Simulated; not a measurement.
# CH4Cl2SSn: single points with varied inputs

Aim: run CH4Cl2SSn under a spread of inputs, and see what each costs and gives.

Method: the settings change from run to run; program: unnamed code, Gaussian basis.

## 1. The molecule

The structure was relaxed beforehand with PBE0-D4 in a triple-zeta def2 set. Sn takes a core potential in def2 sets; no spin-orbit term is included.

SMILES `C[S][SnH]([Cl])[Cl]`, 9 atoms, charge 0, spin multiplicity 1.

Atoms are counted from 1 here; the program's logs count them from 0.

Bond lengths: C1–S2 1.819 Å, C1–H6 1.089 Å, C1–H7 1.090 Å, C1–H8 1.089 Å, S2–Sn3 2.361 Å, Sn3–Cl4 2.322 Å, Sn3–Cl5 2.322 Å, Sn3–H9 1.695 Å. Angles: S2–C1–H6 111.1°, S2–C1–H7 105.8°, S2–C1–H8 111.1°, H6–C1–H7 109.2°, H6–C1–H8 110.5°, H7–C1–H8 109.2°, C1–S2–Sn3 98.9°, S2–Sn3–Cl4 108.6°, S2–Sn3–Cl5 108.6°, S2–Sn3–H9 115.4°, Cl4–Sn3–Cl5 103.8°, Cl4–Sn3–H9 109.9°, Cl5–Sn3–H9 109.9°.

## 2. wB97X/def2-mTZVP

Set apart from the defaults: coordinates scaled by 1.12.

Input file in.yaml:

```yaml
crystal:
  periodic: [false, false, false]
  atoms:
    - {symbol: C, position_ang: [1.022948, -1.246304, -0.861638]}
    - {symbol: S, position_ang: [0.909607, -0.907962, 1.144123]}
    - {symbol: Sn, position_ang: [-0.837002, 1.077536, 1.126384]}
    - {symbol: Cl, position_ang: [-2.987305, 0.281165, -0.101037]}
    - {symbol: Cl, position_ang: [0.079451, 2.974084, -0.399343]}
    - {symbol: H, position_ang: [1.439689, -0.262086, -1.449297]}
    - {symbol: H, position_ang: [1.818546, -2.161578, -0.999161]}
    - {symbol: H, position_ang: [-0.059113, -1.585641, -1.310736]}
    - {symbol: H, position_ang: [-1.287814, 1.779042, 2.831554]}
basis:
  gaussian: {orbitals: def2-mTZVP}
hamiltonian: {xc: {name: wB97X}}
```

Run with:

```
dft run in.yaml --threads 2 --pin off --events-out ev --progress --plain --max-ram 32768MiB --backend cpu
```

Output:

```text
Functional definition: wB97X
  name "wB97X"
  cite "Chai & Head-Gordon, J. Chem. Phys. 128, 084106 (2008) doi:10.1063/1.2834918"
  cite "Becke, J. Chem. Phys. 107, 8554 (1997) doi:10.1063/1.475007"
  parameter omega = 0.3/bohr
  parameter cx = 0.157706
  parameter cx1 = 0.726479
  parameter cx2 = 1.04760
  parameter cx3 = -5.70635
  parameter cx4 = 13.2794
  parameter css1 = -4.33879
  parameter css2 = 18.2308
  parameter css3 = -31.7430
  parameter css4 = 17.2901
  parameter cos1 = 2.37031
  parameter cos2 = -11.3995
  parameter cos3 = 6.58405
  parameter cos4 = -3.78132
  # The coefficients of nought are those of the uniform gas.
  exchange = spin_sum(e_x_unif_sr(omega)*poly(b97_u_x, 1 - cx, cx1, cx2, cx3, cx4)) + cx*exact_x_sr(omega)
      + exact_x_lr(omega)
  correlation = spin_sum(e_c_pw_same_spin*poly(b97_u_same, 1, css1, css2, css3, css4))
      + integral(e_c_pw_opposite_spin*poly(b97_u_opposite, 1, cos1, cos2, cos3, cos4))
1313 factors; integrals over basis functions are off by at most 1.2e-3 eV
360 factors; integrals over basis functions are off by at most 7.8e-6 eV
mean field evaluation 1: about -42813.2422 eV, gradient 3.1e1 eV
mean field evaluation 2: about -42814.0793 eV, gradient 3.1e1 eV
mean field evaluation 4: about -42816.4427 eV, gradient 7.6e-1 eV
mean field evaluation 8: about -42816.5077 eV, gradient 6.2e-2 eV
mean field evaluation 16: about -42816.5077 eV, gradient 1.7e-4 eV
mean field -42816.50774756 eV, -1573.4776376514 hartree, gradient 5.8e-5 eV, S^2 0.000000; 0 other end points of the search recorded, 0 dependent functions left out
reference -42816.50770709 eV, -1573.4776361644 hartree; 41, 41 occupied and 92, 92 virtual orbitals, 1313 factors
Total energy: -42816.50770709 eV, -1573.4776361644 hartree
```

Wall time 14 s (2 threads, shared host).

## 3. RPBE/def2-mTZVPP

Options: density fitting with def2-universal-jkfit, D4 dispersion, the search for lower states set to full.

Input file in.yaml:

```yaml
crystal:
  periodic: [false, false, false]
  atoms:
    - {symbol: C, position_ang: [0.913347, -1.112771, -0.769320]}
    - {symbol: S, position_ang: [0.812149, -0.810680, 1.021538]}
    - {symbol: Sn, position_ang: [-0.747323, 0.962085, 1.005700]}
    - {symbol: Cl, position_ang: [-2.667236, 0.251040, -0.090211]}
    - {symbol: Cl, position_ang: [0.070939, 2.655432, -0.356556]}
    - {symbol: H, position_ang: [1.285437, -0.234005, -1.294015]}
    - {symbol: H, position_ang: [1.623702, -1.929981, -0.892108]}
    - {symbol: H, position_ang: [-0.052780, -1.415750, -1.170300]}
    - {symbol: H, position_ang: [-1.149834, 1.588430, 2.528173]}
basis:
  gaussian: {orbitals: def2-mTZVPP, fitting: {mean_field: def2-universal-jkfit}}
hamiltonian: {xc: {name: RPBE}, dispersion: d4}
scf: {lower_state_search: full}
```

The command is unchanged.

Output:

```text
Functional definition: RPBE
  name "RPBE"
  cite "Hammer, Hansen & Nørskov, Phys. Rev. B 59, 7413 (1999) doi:10.1103/PhysRevB.59.7413"
  cite "Perdew, Burke & Ernzerhof, Phys. Rev. Lett. 77, 3865 (1996) doi:10.1103/PhysRevLett.77.3865"
  parameter kappa = 0.804
  parameter beta = 0.06672455060314922
  exchange = rpbe_x(kappa = kappa, mu = beta*pi^2/3)
  correlation = pbe_c(beta = beta)
749 factors; integrals over basis functions are off by at most 4.3e-1 eV
mean field evaluation 1: about -42810.6967 eV, gradient 5.0e1 eV
mean field evaluation 2: about -42810.6994 eV, gradient 5.0e1 eV
mean field evaluation 4: about -42816.2778 eV, gradient 1.1e1 eV
mean field evaluation 8: about -42816.7108 eV, gradient 1.3e-1 eV
mean field evaluation 16: about -42816.7110 eV, gradient 3.5e-5 eV
mean field -42816.71099552 eV, -1573.4851068761 hartree, gradient 3.5e-5 eV, S^2 0.000000; 0 other end points of the search recorded, 0 dependent functions left out
reference -42816.71104287 eV, -1573.4851086165 hartree; 41, 41 occupied and 115, 115 virtual orbitals, 749 factors
Total energy: -42817.59209289 eV, -1573.5174866075 hartree
```

It took 3.5 s on 2 threads, shared host.

## 4. B3LYP5/ANO-RCC-VTZP

Options: coordinates scaled by 1.05, a point charge of 2.00 e beside it.

Input file in.yaml:

```yaml
crystal:
  periodic: [false, false, false]
  atoms:
    - {symbol: C, position_ang: [0.959014, -1.168410, -0.807786]}
    - {symbol: S, position_ang: [0.852757, -0.851214, 1.072615]}
    - {symbol: Sn, position_ang: [-0.784689, 1.010190, 1.055985]}
    - {symbol: Cl, position_ang: [-2.800598, 0.263592, -0.094722]}
    - {symbol: Cl, position_ang: [0.074486, 2.788203, -0.374384]}
    - {symbol: H, position_ang: [1.349709, -0.245706, -1.358716]}
    - {symbol: H, position_ang: [1.704887, -2.026480, -0.936714]}
    - {symbol: H, position_ang: [-0.055418, -1.486538, -1.228815]}
    - {symbol: H, position_ang: [-1.207325, 1.667852, 2.654582]}
basis:
  gaussian: {orbitals: ANO-RCC-VTZP, point_charges: [{charge: 2.00, position_ang: [6.532, -0.972, 0.729]}]}
hamiltonian: {xc: {name: B3LYP5}}
```

The command is unchanged.

Output:

```text
Functional definition: B3LYP5
  name "B3LYP5"
  cite "Stephens, Devlin, Chabalowski & Frisch, J. Phys. Chem. 98, 11623 (1994) doi:10.1021/j100096a001"
  cite "Becke, Phys. Rev. A 38, 3098 (1988) doi:10.1103/PhysRevA.38.3098"
  cite "Lee, Yang & Parr, Phys. Rev. B 37, 785 (1988) doi:10.1103/PhysRevB.37.785"
  cite "Vosko, Wilk & Nusair, Can. J. Phys. 58, 1200 (1980) doi:10.1139/p80-159"
  parameter a0 = 0.2
  parameter ax = 0.72
  parameter ac = 0.81
  exchange = (1 - a0 - ax)*slater_x + ax*b88_x + a0*exact_x
  correlation = (1 - ac)*vwn5_c + ac*lyp_c
2256 factors; their error is unknown
mean field evaluation 1: about -205152.5707 eV, gradient 4.8e1 eV
mean field evaluation 2: about -205145.2201 eV, gradient 6.9e1 eV
mean field evaluation 4: about -205158.2302 eV, gradient 3.0e0 eV
mean field evaluation 8: about -205158.2527 eV, gradient 4.4e-2 eV
mean field evaluation 16: about -205158.5027 eV, gradient 1.1e-4 eV
mean field -205158.50269908 eV, -7539.4359127636 hartree, gradient 2.2e-5 eV, S^2 0.000000; 0 other end points of the search recorded, 0 dependent functions left out
reference -205158.50305157 eV, -7539.4359257174 hartree; 55, 55 occupied and 201, 201 virtual orbitals, 2256 factors
Total energy: -205158.50305157 eV, -7539.4359257174 hartree
Relativity: scalar
```

Run time: 31 s. Hardware: 2 threads, shared host; peak memory 1.2 GiB.

## 5. RPA/def2-TZVPD

Options: multiplicity 3.

Input file in.yaml:

```yaml
crystal:
  periodic: [false, false, false]
  atoms:
    - {symbol: C, position_ang: [0.913347, -1.112771, -0.769320]}
    - {symbol: S, position_ang: [0.812149, -0.810680, 1.021538]}
    - {symbol: Sn, position_ang: [-0.747323, 0.962085, 1.005700]}
    - {symbol: Cl, position_ang: [-2.667236, 0.251040, -0.090211]}
    - {symbol: Cl, position_ang: [0.070939, 2.655432, -0.356556]}
    - {symbol: H, position_ang: [1.285437, -0.234005, -1.294015]}
    - {symbol: H, position_ang: [1.623702, -1.929981, -0.892108]}
    - {symbol: H, position_ang: [-0.052780, -1.415750, -1.170300]}
    - {symbol: H, position_ang: [-1.149834, 1.588430, 2.528173]}
basis:
  gaussian: {orbitals: def2-TZVPD}
magnetization: {spin_polarized: true, initial_magnetization: 2}
hamiltonian: {xc: {name: HF}}
correlation: {method: rpa}
```

Launched as before.

Output:

```text
Functional definition: HF
  name "HF"
  cite "Fock, Z. Phys. 61, 126 (1930) doi:10.1007/BF01340294"
  parent pbe
  exchange = exact_x
  correlation = 0
1861 factors; integrals over basis functions are off by at most 8.4e-4 eV
mean field evaluation 1: about -42720.9660 eV, gradient 2.0e1 eV
mean field evaluation 2: about -42721.0743 eV, gradient 2.0e1 eV
mean field evaluation 4: about -42724.1245 eV, gradient 3.0e0 eV
mean field evaluation 8: about -42724.3409 eV, gradient 3.9e-1 eV
mean field evaluation 16: about -42724.3571 eV, gradient 3.0e-5 eV
mean field evaluation 32: about -42723.5230 eV, gradient 6.2e0 eV
mean field evaluation 64: about -42724.3563 eV, gradient 2.3e-1 eV
mean field -42724.35709367 eV, -1570.0911635829 hartree, gradient 2.6e-6 eV, S^2 2.031889; 9 other end points of the search recorded, 0 dependent functions left out
20 core orbitals not correlated: weight in the atoms' cores, before any rotation towards them, 1.000 or more for the frozen orbitals, at most 0.000 for the correlated occupied ones
reference -42724.35709367 eV, -1570.0911635829 hartree; 22, 20 occupied and 225, 227 virtual orbitals, 1861 factors
Total energy: -42756.23827853 eV, -1571.2627755168 hartree
```

It took 1.9 min on 2 threads, shared host; peak memory 1.3 GiB.

⟨S²⟩ 2.032.

## 6. wB97X/def2-TZVP

Options: charge -1, multiplicity 2, density fitting with def2-universal-jkfit, finite nuclei, a point charge of 0.50 e beside it, high accuracy, the search for lower states set to off.

Edit in.yaml of step 5 so:

```diff
@@ -13,5 +13,8 @@
 basis:
-  gaussian: {orbitals: def2-TZVPD}
-magnetization: {spin_polarized: true, initial_magnetization: 2}
-hamiltonian: {xc: {name: HF}}
-correlation: {method: rpa}
+  gaussian: {orbitals: def2-TZVP, fitting: {mean_field: def2-universal-jkfit}, nuclear_model: gaussian, point_charges: [{charge: 0.50, position_ang: [6.055, 0.003, -0.926]}]}
+total_charge: -1
+magnetization: {spin_polarized: true, initial_magnetization: 1}
+hamiltonian: {xc: {name: wB97X}}
+accuracy: high
+scf: {lower_state_search: off}
+output: {forces: true}
```

Same command.

Output:

```text
Functional definition: wB97X
  name "wB97X"
  cite "Chai & Head-Gordon, J. Chem. Phys. 128, 084106 (2008) doi:10.1063/1.2834918"
  cite "Becke, J. Chem. Phys. 107, 8554 (1997) doi:10.1063/1.475007"
  parameter omega = 0.3/bohr
  parameter cx = 0.157706
  parameter cx1 = 0.726479
  parameter cx2 = 1.04760
  parameter cx3 = -5.70635
  parameter cx4 = 13.2794
  parameter css1 = -4.33879
  parameter css2 = 18.2308
  parameter css3 = -31.7430
  parameter css4 = 17.2901
  parameter cos1 = 2.37031
  parameter cos2 = -11.3995
  parameter cos3 = 6.58405
  parameter cos4 = -3.78132
  # The coefficients of nought are those of the uniform gas.
  exchange = spin_sum(e_x_unif_sr(omega)*poly(b97_u_x, 1 - cx, cx1, cx2, cx3, cx4)) + cx*exact_x_sr(omega)
      + exact_x_lr(omega)
  correlation = spin_sum(e_c_pw_same_spin*poly(b97_u_same, 1, css1, css2, css3, css4))
      + integral(e_c_pw_opposite_spin*poly(b97_u_opposite, 1, cos1, cos2, cos3, cos4))
these checks for a lower state are left out or cut short: stability, starts, cluster_reference, orbital_swaps, neighbouring_geometries, increment
749 factors; integrals over basis functions are off by at most 6.0e-1 eV
749 factors; integrals over basis functions are off by at most 7.4e-7 eV
mean field evaluation 1: about -42819.1900 eV, gradient 1.7e1 eV
mean field evaluation 2: about -42820.0106 eV, gradient 1.4e1 eV
mean field evaluation 4: about -42820.8683 eV, gradient 6.0e-1 eV
mean field evaluation 8: about -42820.8746 eV, gradient 8.5e-2 eV
mean field evaluation 16: about -42820.8753 eV, gradient 2.2e-3 eV
mean field evaluation 32: about -42820.8753 eV, gradient 8.0e-7 eV
mean field -42820.87529807 eV, -1573.6381421723 hartree, gradient 4.9e-8 eV, S^2 0.756654; 0 other end points of the search recorded, 0 dependent functions left out
the calculation of the forces begins
reference -42820.87529528 eV, -1573.6381420697 hartree; 42, 41 occupied and 174, 175 virtual orbitals, 749 factors
Total energy: -42820.87529528 eV, -1573.6381420697 hartree
Atom 0 at     0.913347    -1.112771    -0.769320 Å, force    -0.018279     0.058377     0.346512 eV/Å
Atom 1 at     0.812149    -0.810680     1.021538 Å, force     2.062424    -2.177718     0.614746 eV/Å
Atom 2 at    -0.747323     0.962085     1.005700 Å, force    -0.172501     0.032154     0.303138 eV/Å
Atom 3 at    -2.667236     0.251040    -0.090211 Å, force    -2.494652    -0.851307    -1.024370 eV/Å
Atom 4 at     0.070939     2.655432    -0.356556 Å, force     1.148590     2.401502    -1.496110 eV/Å
Atom 5 at     1.285437    -0.234005    -1.294015 Å, force    -0.102942     0.091985    -0.090490 eV/Å
Atom 6 at     1.623702    -1.929981    -0.892108 Å, force    -0.024587    -0.037815    -0.082062 eV/Å
Atom 7 at    -0.052780    -1.415750    -1.170300 Å, force    -0.036235     0.079616    -0.073132 eV/Å
Atom 8 at    -1.149834     1.588430     2.528173 Å, force    -0.212289     0.389232     1.457434 eV/Å
Dipole moment:    -0.011852    -0.137918     0.099827 e Å
Checks for a lower state left out: stability, starts, cluster_reference, orbital_swaps, neighbouring_geometries, increment
```

Run time: 97 s. Hardware: 2 threads, shared host; peak memory 0.93 GiB.

Largest force 3.062 eV/Å, ⟨S²⟩ 0.757.

## 7. r2SCANh/def2-mTZVP

Set apart from the defaults: unrestricted orbitals, coordinates scaled by 0.92, finite nuclei.

Input file in.yaml:

```yaml
crystal:
  periodic: [false, false, false]
  atoms:
    - {symbol: C, position_ang: [0.840279, -1.023750, -0.707774]}
    - {symbol: S, position_ang: [0.747177, -0.745826, 0.939815]}
    - {symbol: Sn, position_ang: [-0.687537, 0.885118, 0.925244]}
    - {symbol: Cl, position_ang: [-2.453857, 0.230957, -0.082994]}
    - {symbol: Cl, position_ang: [0.065264, 2.442997, -0.328031]}
    - {symbol: H, position_ang: [1.182602, -0.215285, -1.190494]}
    - {symbol: H, position_ang: [1.493806, -1.775582, -0.820740]}
    - {symbol: H, position_ang: [-0.048557, -1.302490, -1.076676]}
    - {symbol: H, position_ang: [-1.057847, 1.461356, 2.325920]}
basis:
  gaussian: {orbitals: def2-mTZVP, nuclear_model: gaussian}
magnetization: {spin_polarized: true, initial_magnetization: 0}
hamiltonian: {xc: {name: r2SCANh}}
output: {forces: true}
```

Launched as before.

Output:

```text
Functional definition: r2SCANh
  name "r2SCANh"
  cite "Bursch, Neugebauer, Ehlert & Grimme, J. Chem. Phys. 156, 134105 (2022) doi:10.1063/5.0086040"
  cite "Furness, Kaplan, Ning, Perdew & Sun, J. Phys. Chem. Lett. 11, 8208 (2020) doi:10.1021/acs.jpclett.0c02405"
  cite "Furness, Kaplan, Ning, Perdew & Sun, J. Phys. Chem. Lett. 11, 9248 (2020) doi:10.1021/acs.jpclett.0c03077"
  parent r2scan
  parameter a = 0.1
  parameter k0 = 0.174
  parameter k1 = 0.065
  parameter a1 = 4.9479
  exchange = (1 - a)*r2scan_x(k0 = k0, k1 = k1, a1 = a1) + a*exact_x
  correlation = r2scan_c
1313 factors; integrals over basis functions are off by at most 1.1e-3 eV
mean field evaluation 1: about -42808.7444 eV, gradient 3.8e1 eV
mean field evaluation 2: about -42805.8591 eV, gradient 4.2e1 eV
mean field evaluation 4: about -42814.7091 eV, gradient 1.6e0 eV
mean field evaluation 8: about -42814.7965 eV, gradient 1.2e-1 eV
mean field evaluation 16: about -42814.7966 eV, gradient 1.8e-5 eV
mean field -42814.79657890 eV, -1573.4147533630 hartree, gradient 1.8e-5 eV, S^2 0.000000; 0 other end points of the search recorded, 0 dependent functions left out
the calculation of the forces begins
reference -42814.79659264 eV, -1573.4147538681 hartree; 41, 41 occupied and 92, 92 virtual orbitals, 1313 factors
Total energy: -42814.79659264 eV, -1573.4147538681 hartree
Atom 0 at     0.840279    -1.023750    -0.707774 Å, force     0.004880    -0.044020    -0.350322 eV/Å
Atom 1 at     0.747177    -0.745826     0.939815 Å, force     2.499121    -2.339287     4.801095 eV/Å
Atom 2 at    -0.687537     0.885118     0.925244 Å, force    -0.019831     0.315406     2.675398 eV/Å
Atom 3 at    -2.453857     0.230957    -0.082994 Å, force    -4.026394    -1.475008    -2.249101 eV/Å
Atom 4 at     0.065264     2.442997    -0.328031 Å, force     1.705240     3.558323    -2.804878 eV/Å
Atom 5 at     1.182602    -0.215285    -1.190494 Å, force     1.317887     2.911219    -2.109751 eV/Å
Atom 6 at     1.493806    -1.775582    -0.820740 Å, force     2.410218    -2.811195    -0.778808 eV/Å
Atom 7 at    -0.048557    -1.302490    -1.076676 Å, force    -3.250457    -1.121416    -1.687567 eV/Å
Atom 8 at    -1.057847     1.461356     2.325920 Å, force    -0.640665     1.005979     2.503934 eV/Å
Dipole moment:     0.154400    -0.168937     0.041536 e Å
```

Run time: 21 s. Hardware: 2 threads, shared host; peak memory 0.69 GiB.

Largest force 5.896 eV/Å, dipole 1.12 D, ⟨S²⟩ 0.000.

## 8. MP2/x2c-TZVPPall

This run has charge +1, multiplicity 2, restricted open-shell orbitals.

Input file in.yaml:

```yaml
crystal:
  periodic: [false, false, false]
  atoms:
    - {symbol: C, position_ang: [0.913347, -1.112771, -0.769320]}
    - {symbol: S, position_ang: [0.812149, -0.810680, 1.021538]}
    - {symbol: Sn, position_ang: [-0.747323, 0.962085, 1.005700]}
    - {symbol: Cl, position_ang: [-2.667236, 0.251040, -0.090211]}
    - {symbol: Cl, position_ang: [0.070939, 2.655432, -0.356556]}
    - {symbol: H, position_ang: [1.285437, -0.234005, -1.294015]}
    - {symbol: H, position_ang: [1.623702, -1.929981, -0.892108]}
    - {symbol: H, position_ang: [-0.052780, -1.415750, -1.170300]}
    - {symbol: H, position_ang: [-1.149834, 1.588430, 2.528173]}
basis:
  gaussian: {orbitals: x2c-TZVPPall}
total_charge: 1
magnetization: {spin_polarized: false, initial_magnetization: 1}
hamiltonian: {xc: {name: HF}}
correlation: {method: mp2}
output: {forces: true}
```

Same command.

Output:

```text
Functional definition: HF
  name "HF"
  cite "Fock, Z. Phys. 61, 126 (1930) doi:10.1007/BF01340294"
  parent pbe
  exchange = exact_x
  correlation = 0
1828 factors; integrals over basis functions are off by at most 9.5e-4 eV
mean field evaluation 1: about -205017.5833 eV, gradient 3.5e1 eV
mean field evaluation 2: about -205017.5869 eV, gradient 3.5e1 eV
mean field evaluation 4: about -205021.1197 eV, gradient 8.7e0 eV
mean field evaluation 8: about -205021.4851 eV, gradient 2.8e-1 eV
mean field evaluation 16: about -205021.3321 eV, gradient 3.1e0 eV
mean field evaluation 32: about -205021.4851 eV, gradient 3.2e-1 eV
mean field -205021.48564671 eV, -7534.4006289623 hartree, gradient 2.7e-6 eV, S^2 0.750000; 2 other end points of the search recorded, 0 dependent functions left out
34 core orbitals not correlated: weight in the atoms' cores, before any rotation towards them, 1.000 or more for the frozen orbitals, at most 0.000 for the correlated occupied ones
reference -205021.48564671 eV, -7534.4006289623 hartree; 21, 20 occupied and 218, 219 virtual orbitals, 1828 factors
second order -27.97131709 eV of doubles, -0.09387343 eV of singles
the calculation of the forces begins
Total energy: -205049.55083722 eV, -7535.4320056905 hartree
Relativity: scalar
Atom 0 at     0.913347    -1.112771    -0.769320 Å, force     0.516383    -0.561046     0.183435 eV/Å
Atom 1 at     0.812149    -0.810680     1.021538 Å, force     1.013171    -1.240894    -0.817587 eV/Å
Atom 2 at    -0.747323     0.962085     1.005700 Å, force    -2.338805     2.617937    -0.383894 eV/Å
Atom 3 at    -2.667236     0.251040    -0.090211 Å, force     0.856345    -0.112929     0.366752 eV/Å
Atom 4 at     0.070939     2.655432    -0.356556 Å, force     0.045915    -0.823217     0.445782 eV/Å
Atom 5 at     1.285437    -0.234005    -1.294015 Å, force    -0.122835     0.251626     0.187240 eV/Å
Atom 6 at     1.623702    -1.929981    -0.892108 Å, force    -0.066327     0.079722     0.061827 eV/Å
Atom 7 at    -0.052780    -1.415750    -1.170300 Å, force    -0.215512     0.169399     0.196209 eV/Å
Atom 8 at    -1.149834     1.588430     2.528173 Å, force     0.311665    -0.380598    -0.239765 eV/Å
Dipole moment:     0.931430    -1.037053     0.183513 e Å
```

Run time: 3.6 min. Hardware: 2 threads, shared host; peak memory 1.4 GiB.

Largest force 3.531 eV/Å.

(Part 1 of 2 ends here.)
